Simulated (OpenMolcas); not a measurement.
**Pt⁶⁺ among point charges: CASSCF and CASPT2 levels and susceptibility**

Aim: the splitting of the states of Pt⁶⁺ in the field of 5 point charges, its lowest levels with spin-orbit coupling and its magnetic susceptibility.

The numbers are computed with OpenMolcas 26.06 (state-averaged CASSCF and CASPT2, spin-orbit coupling by RASSI with atomic mean-field integrals), except any that are marked as measured or tabulated.

## 1. What is computed

| Item | Value |
| --- | --- |
| Species | Pt⁶⁺ (platinum, Z = 78, 72 electrons) |
| Basis | ANO-RCC-VTZP [8s7p5d3f1g], 84 functions |
| Scalar Hamiltonian | DKH2, point nucleus |
| Inactive shells | 1s 2s 2p 3s 3p 3d 4s 4p 4d 4f 5s 5p |
| Active space | 4 electrons in 5 orbitals (5d) |
| Some configurations of this space | 5d⁴ |
| Orbitals | optimised for each spin and parity, averaged over all roots |

Outer shells as boxes (Hund's rule):

5d4
```
5d [↑ ][↑ ][↑ ][↑ ][  ]
```

The ion sits among 5 point charges of -1.5 e arranged as a square pyramid (C4v), 2.3 Å from the ion, with the axial distance 2.116 Å.

The work runs as a chain of OpenMolcas steps in one folder; each step below is one input file. Labels, J, g values, rates, χT and fits are worked out afterwards by a script from the matrices that RASSI stores.

## 2. Basis and integrals

File a.inp:

```
&GATEWAY
Coord
1

Pt 0.0 0.0 0.0
Basis=ANO-RCC-VTZP
Group=NoSym
NoMove
AngMom=0.0 0.0 0.0
AMFI
XField
5 Angstrom 0
2.300000 0.000000 0.000000 -1.500000
0.000000 2.300000 0.000000 -1.500000
-2.300000 0.000000 0.000000 -1.500000
0.000000 -2.300000 0.000000 -1.500000
0.000000 0.000000 2.116000 -1.500000
&SEWARD
```

On the command line:

```
> OMP_NUM_THREADS=1 MOLCAS_MEM=1689 MOLCAS_PROJECT=a pymolcas a.inp > a.log
```

The program printed:

```text
Basis set label: PT.ANO-RCC...8S7P5D3F1G.

      Electronic valence basis set:
      ------------------
      Associated Effective Charge  78.000000 au
      Associated Actual Charge     78.000000 au
      Nuclear Model: Point charge

      Shell  nPrim  nBasis  Cartesian Spherical Contaminant
         s      24       8        X
         p      21       7        X
         d      15       5                 X
         f      11       3                 X
         g       4       1                 X
                  Relativistic Douglas-Kroll-Hess integrals:
                    - DKH order of Hamiltonian: 2
                    - DKH order of Properties : 0
                  Atomic mean-field integrals
```

## 3. CASSCF: quintets, 5 roots

File a.inp:

```
&RASSCF
FileOrb=start.orb
Symmetry=1
Spin=5
nActEl=4 0 0
Inactive=34
Ras2=5
CIRoot=5 5 1
SDav=5
CIMx=300
Iter=120 100
PrWF=0.3
OrbListing=Nothing
MaxOrb=0
>>> COPY $Project.JobIph JOB001
```

On the command line:

```
> OMP_NUM_THREADS=1 MOLCAS_MEM=1689 MOLCAS_PROJECT=a pymolcas a.inp > a.log
```

start.orb holds the contracted functions of the basis, ordered by shell, or the orbitals of the step before.

The program printed (excerpt; [...] marks lines left out):

```text
[...]
      Number of active orbitals                  5
[...]
      Spin quantum number                      2.0
[...]
      Active orbitals                            5
[...]
      Number of CSFs                             5
      Number of root(s) required                 5
[...]
      Convergence after  8 iterations
[...]
      Natural orbitals and occupation numbers for root  1
      sym 1:   1.000000   1.000000   1.000000   0.000000   1.000000
      Natural orbitals and occupation numbers for root  2
      sym 1:   0.000000   1.000000   1.000000   1.000000   1.000000
      Natural orbitals and occupation numbers for root  3
      sym 1:   1.000000   1.000000   0.000000   1.000000   1.000000
::    RASSCF root number  1 Total energy: -18398.07524566
::    RASSCF root number  2 Total energy: -18398.06447293
::    RASSCF root number  3 Total energy: -18398.05749968
::    RASSCF root number  4 Total energy: -18398.05355690
::    RASSCF root number  5 Total energy: -18398.05355690
```

## 4. CASSCF: triplets, 45 roots

File a.inp:

```
&RASSCF
FileOrb=start.orb
Symmetry=1
Spin=3
nActEl=4 0 0
Inactive=34
Ras2=5
CIRoot=45 45 1
SDav=45
CIMx=300
Iter=120 100
PrWF=0.3
OrbListing=Nothing
MaxOrb=0
>>> COPY $Project.JobIph JOB002
```

The program printed (excerpt; [...] marks lines left out):

```text
[...]
      Number of active orbitals                  5
[...]
      Spin quantum number                      1.0
[...]
      Active orbitals                            5
[...]
      Number of CSFs                            45
      Number of root(s) required                45
[...]
      Convergence after  7 iterations
[...]
      Natural orbitals and occupation numbers for root  1
      sym 1:   1.483073   0.991359   0.414231   0.116261   0.995076
      Natural orbitals and occupation numbers for root  2
      sym 1:   0.995076   1.483073   0.116261   0.414231   0.991359
      Natural orbitals and occupation numbers for root  3
      sym 1:   1.220442   0.985327   0.720677   0.088227   0.985327
::    RASSCF root number  1 Total energy: -18397.97680760
::    RASSCF root number  2 Total energy: -18397.97680760
::    RASSCF root number  3 Total energy: -18397.97509015
[...]
::    RASSCF root number 27 Total energy: -18397.94009013
::    RASSCF root number 28 Total energy: -18397.93880618
::    RASSCF root number 29 Total energy: -18397.93621058
::    RASSCF root number 30 Total energy: -18397.93621058
```

## 5. Reference wave functions, singlets, 50 roots

File a.inp:

```
&RASSCF
FileOrb=start.orb
Symmetry=1
Spin=1
nActEl=4 0 0
Inactive=34
Ras2=5
CIRoot=50 50 1
SDav=50
CIMx=300
Iter=120 100
PrWF=0.3
OrbListing=Nothing
MaxOrb=0
>>> COPY $Project.JobIph JOB003
```

The program printed (excerpt; [...] marks lines left out):

```text
[...]
      Number of active orbitals                  5
[...]
      Spin quantum number                      0.0
[...]
      Active orbitals                            5
[...]
      Number of CSFs                            50
      Number of root(s) required                50
[...]
      Convergence after  7 iterations
[...]
      Natural orbitals and occupation numbers for root  1
      sym 1:   0.771008   1.280645   0.184672   0.483031   1.280645
      Natural orbitals and occupation numbers for root  2
      sym 1:   1.015378   1.379331   0.560372   0.067034   0.977885
      Natural orbitals and occupation numbers for root  3
      sym 1:   0.560372   0.977885   0.067034   1.015378   1.379331
::    RASSCF root number  1 Total energy: -18397.93200613
::    RASSCF root number  2 Total energy: -18397.93133049
::    RASSCF root number  3 Total energy: -18397.93133049
[...]
::    RASSCF root number 27 Total energy: -18397.87557562
::    RASSCF root number 28 Total energy: -18397.87007101
::    RASSCF root number 29 Total energy: -18397.86105402
::    RASSCF root number 30 Total energy: -18397.85888680
```

## 6. RASSI: spin-orbit coupling between the states

File a.inp:

```
&RASSI
NrOfJobIphs=3 5 45 50
1 2 3 4 5
1 2 3 4 5 6 7 8 9 10 11 12 13 14 15 16 17 18 19 20 21 22 23 24 25 26 27
28 29 30 31 32 33 34 35 36 37 38 39 40 41 42 43 44 45
1 2 3 4 5 6 7 8 9 10 11 12 13 14 15 16 17 18 19 20 21 22 23 24 25 26 27
28 29 30 31 32 33 34 35 36 37 38 39 40 41 42 43 44 45 46 47 48 49 50
IphNames
JOB001
JOB002
JOB003
EJob
SpinOrbit
DIPRint=1.0
SOCoupling=1000.0
Subsets=2
Property=9
'ANGMOM' 1 'ANGMOM' 2 'ANGMOM' 3 'MLTPL  1' 1 'MLTPL  1' 2 'MLTPL  1' 3
'AMFI' 1 'AMFI' 2 'AMFI' 3
SOProperty=3
'ANGMOM' 1 'ANGMOM' 2 'ANGMOM' 3
```

The program printed:

```text
SPIN-FREE ENERGIES:
  (Shifted by EMIN (a.u.) =     -18398.0752456602)

 SF State       Relative EMIN(au)   Rel lowest level(eV)    D:o, cm**(-1)      L_eff

     1             0.0000000000        0.0000000000              0.0000         2.0
     2             0.0107727256        0.2931407981           2364.3400         2.0
     3             0.0177459793        0.4828926960           3894.7923         2.0
     4             0.0216887584        0.5901811817           4760.1323         2.0
     5             0.0216887584        0.5901811817           4760.1323         2.0
     6             0.0984380553        2.6786359441          21604.6559         4.7
     7             0.0984380553        2.6786359441          21604.6559         4.7
     8             0.1001555119        2.7253703181          21981.5940         4.8
     9             0.1003543737        2.7307816240          22025.2392         4.9
    10             0.1048257178        2.8524530961          23006.5858         4.9
    11             0.1075347004        2.9261682666          23601.1387         4.7
    12             0.1075347004        2.9261682666          23601.1387         4.7
    13             0.1090661463        2.9678410336          23937.2523         4.9
    14             0.1103461864        3.0026726985          24218.1886         4.7
    15             0.1120834046        3.0499448141          24599.4639         4.2
    16             0.1120834046        3.0499448141          24599.4639         4.2
    17             0.1174323974        3.1954983228          25773.4321         3.5
    18             0.1174323974        3.1954983228          25773.4321         3.5
    19             0.1177041614        3.2028933998          25833.0774         2.6
    20             0.1177811328        3.2049878970          25849.9707         3.0
    21             0.1210297760        3.2933879819          26562.9655         3.1
    22             0.1234521855        3.3593051028          27094.6229         3.4
    23             0.1234521855        3.3593051028          27094.6229         3.4
    24             0.1268690586        3.4522829556          27844.5399         4.0
    25             0.1278916448        3.4801089448          28068.9716         3.2
    26             0.1282050636        3.4886375040          28137.7591         3.7
    27             0.1282050636        3.4886375040          28137.7591         3.7
    28             0.1308178464        3.5597349459          28711.1986         4.0
    29             0.1318692462        3.5883449910          28941.9542         4.0
    30             0.1328528721        3.6151108169          29157.8351         3.2
    31             0.1328528721        3.6151108169          29157.8351         3.2
    32             0.1351555349        3.6777694638          29663.2112         3.6
    33             0.1364394842        3.7127075035          29945.0055         3.9
    34             0.1390350822        3.7833373239          30514.6734         3.8
    35             0.1390350822        3.7833373239          30514.6734         3.8
    51             0.1432395326        3.8977462477          31437.4436         5.9
    52             0.1439151722        3.9161313362          31585.7294         5.8
    53             0.1439151722        3.9161313362          31585.7294         5.8
    54             0.1452048626        3.9512256010          31868.7837         5.9
    55             0.1534918357        4.1767256279          33687.5641         5.2
Eigenvalues of complex Hamiltonian:
   -----------------------------------
  (Shifted by EMIN (a.u.) =     -18398.0752456602)

 SO State       Relative EMIN(au)   Rel lowest level(eV)    D:o, cm**(-1)     J-value

     1            -0.0833094617        0.0000000000              0.0000         0.1
     2            -0.0568381581        0.7203208683           5809.7796         1.1
     3            -0.0492798895        0.9259918339           7468.6278         0.8
     4            -0.0492798895        0.9259918340           7468.6278         0.8
     5            -0.0277797937        1.5110392459          12187.3534         1.4
     6            -0.0271665560        1.5277262939          12321.9435         2.0
     7            -0.0253399914        1.5774296491          12722.8281         1.8
     8            -0.0253399914        1.5774296492          12722.8281         1.8
     9            -0.0214789678        1.6824934520          13570.2249         1.1
    10            -0.0081685387        2.0446886803          16491.5264         1.8
    11            -0.0081685387        2.0446886803          16491.5264         1.8
    12            -0.0070658292        2.0746949350          16733.5432         2.3
    13            -0.0043751891        2.1479109802          17324.0704         2.4
    14            -0.0014559260        2.2273481774          17964.7746         2.8
    15            -0.0014474170        2.2275797188          17966.6421         2.8
    16            -0.0014474170        2.2275797188          17966.6421         2.8
    17             0.0019921306        2.3211745777          18721.5355         1.6
    18             0.0026712392        2.3396540639          18870.5827         1.9
    19             0.0091265529        2.5153120981          20287.3602         3.5
    20             0.0095048282        2.5256054916          20370.3821         3.6
    21             0.0095048282        2.5256054916          20370.3821         3.6
    22             0.0097147553        2.5313179003          20416.4557         4.0
    23             0.0098926212        2.5361578792          20455.4928         3.4
    24             0.0102355965        2.5454907099          20530.7672         3.0
    25             0.0102355965        2.5454907099          20530.7672         3.0
    26             0.0421837268        3.4148436246          27542.5713         1.4
    27             0.0491443797        3.6042526393          29070.2580         2.9
    28             0.0491443797        3.6042526393          29070.2580         2.9
    29             0.0499070814        3.6250068098          29237.6517         3.5
    30             0.0514634257        3.6673570947          29579.2298         3.5
    31             0.0523464851        3.6913863654          29773.0389         3.8
    32             0.0523464851        3.6913863653          29773.0389         3.8
    33             0.0523546209        3.6916077524          29774.8245         3.2
    34             0.0561506772        3.7949037080          30607.9626         1.6
    35             0.0588285180        3.8677714671          31195.6807         2.3
    36             0.0702738687        4.1792153248          33707.6448         3.1
    37             0.0734397643        4.2653637342          34402.4786         2.8
    38             0.0734397643        4.2653637343          34402.4786         2.8
    39             0.0758043985        4.3297087083          34921.4558         2.7
    40             0.0790745703        4.4186946169          35639.1756         2.1
    41             0.0790745703        4.4186946170          35639.1756         2.1
Weights of the five most important spin-orbit-free states for each spin-orbit state.

 SO State  Total energy (au)           Spin-free states, spin, and weights
 -------------------------------------------------------------------------------------------------------
    1        -0.083309       1 2.0  0.1901    2 2.0  0.1438    3 2.0  0.0980    5 2.0  0.0939    4 2.0  0.0939
    2        -0.056838       1 2.0  0.4351    2 2.0  0.3098    5 2.0  0.0472    4 2.0  0.0472   18 1.0  0.0277
    3        -0.049280       5 2.0  0.2638    1 2.0  0.2068    3 2.0  0.1901    2 2.0  0.1259    4 2.0  0.0455
    4        -0.049280       4 2.0  0.2638    1 2.0  0.2068    3 2.0  0.1901    2 2.0  0.1259    5 2.0  0.0455
    5        -0.027780       1 2.0  0.6098    5 2.0  0.0986    4 2.0  0.0986    3 2.0  0.0883   40 1.0  0.0205
    6        -0.027167       1 2.0  0.2838    3 2.0  0.2726    2 2.0  0.1695    4 2.0  0.0827    5 2.0  0.0827
    7        -0.025340       1 2.0  0.3040    3 2.0  0.1723    5 2.0  0.1694    4 2.0  0.1311    2 2.0  0.1163
    8        -0.025340       1 2.0  0.3040    3 2.0  0.1723    4 2.0  0.1694    5 2.0  0.1311    2 2.0  0.1163
    9        -0.021479       2 2.0  0.4313    3 2.0  0.1842    4 2.0  0.1430    5 2.0  0.1430   37 1.0  0.0202
   10        -0.008169       2 2.0  0.3893    1 2.0  0.2662    4 2.0  0.1378   22 1.0  0.0288   26 1.0  0.0222
   11        -0.008169       2 2.0  0.3893    1 2.0  0.2662    5 2.0  0.1378   23 1.0  0.0288   27 1.0  0.0222
   12        -0.007066       3 2.0  0.5059    1 2.0  0.2070    5 2.0  0.0673    4 2.0  0.0673   21 1.0  0.0535
```

Time for these steps: 72 s (1 thread, shared host).

States without spin-orbit coupling:

```csv
state,degeneracy,E (cm-1),free-ion L (%)
quintet,1,0,D (100)
quintet,1,2364,D (100)
quintet,1,3895,D (100)
quintet,2,4760,D (100)
triplet,2,21605,H (80)
triplet,1,21982,H (86)
triplet,1,22025,H (90)
triplet,1,23007,H (90)
triplet,2,23601,H (82)
triplet,1,23937,H (95)
triplet,1,24218,H (88)
triplet,2,24599,H (66)
triplet,2,25773,H (36)
triplet,1,25833,P (59)
triplet,1,25850,F (91)
triplet,1,26563,F (91)
triplet,2,27095,F (81)
triplet,1,27845,G (90)
triplet,1,28069,F (61)
triplet,2,28138,G (59)
triplet,1,28711,G (83)
triplet,1,28942,G (98)
triplet,2,29158,G (49)
triplet,1,29663,G (58)
```

With spin-orbit coupling:

```tsv
E (cm-1)	Degeneracy	2S+1	g
0.0	1	5	
5810	1	5	
7469	2	5	0.00 0.00 2.18
12187	1	5	
12322	1	5	
12723	2	5	0.00 0.00 2.51
13570	1	5	
16492	2	5	0.00 0.00 6.98
16734	1	5	
17324	1	5	
17965	1	5	
17967	2	5	0.00 0.00 3.00
18722	1	5	
18871	1	5	
20287	1	5	
20370	2	5	0.00 0.00 0.49
20416	1	5	
20455	1	5	
20531	2	5	0.00 0.00 5.51
27543	1	3	
29070	2	3	0.00 0.00 4.98
29238	1	3	
29579	1	3	
29773	2	3	0.00 0.00 1.05
```

The table of states holds 24 of 76 computed; the rest, higher up, is left out. Principal g values are given for doublets only; a zero marks a field direction without first-order Zeeman splitting.

Powder χT (cm³ K/mol): 0.00 at 2 K, 0.00 at 5 K, 0.00 at 10 K, 0.00 at 20 K, 0.01 at 50 K, 0.01 at 100 K, 0.02 at 150 K, 0.02 at 200 K, 0.03 at 250 K, 0.04 at 300 K.

(Part 1 of 2 ends here.)

Timing: of two timed runs behind this, the shorter needed 72 s of wall time and the longer 2.4 min, on one thread (processor not recorded).
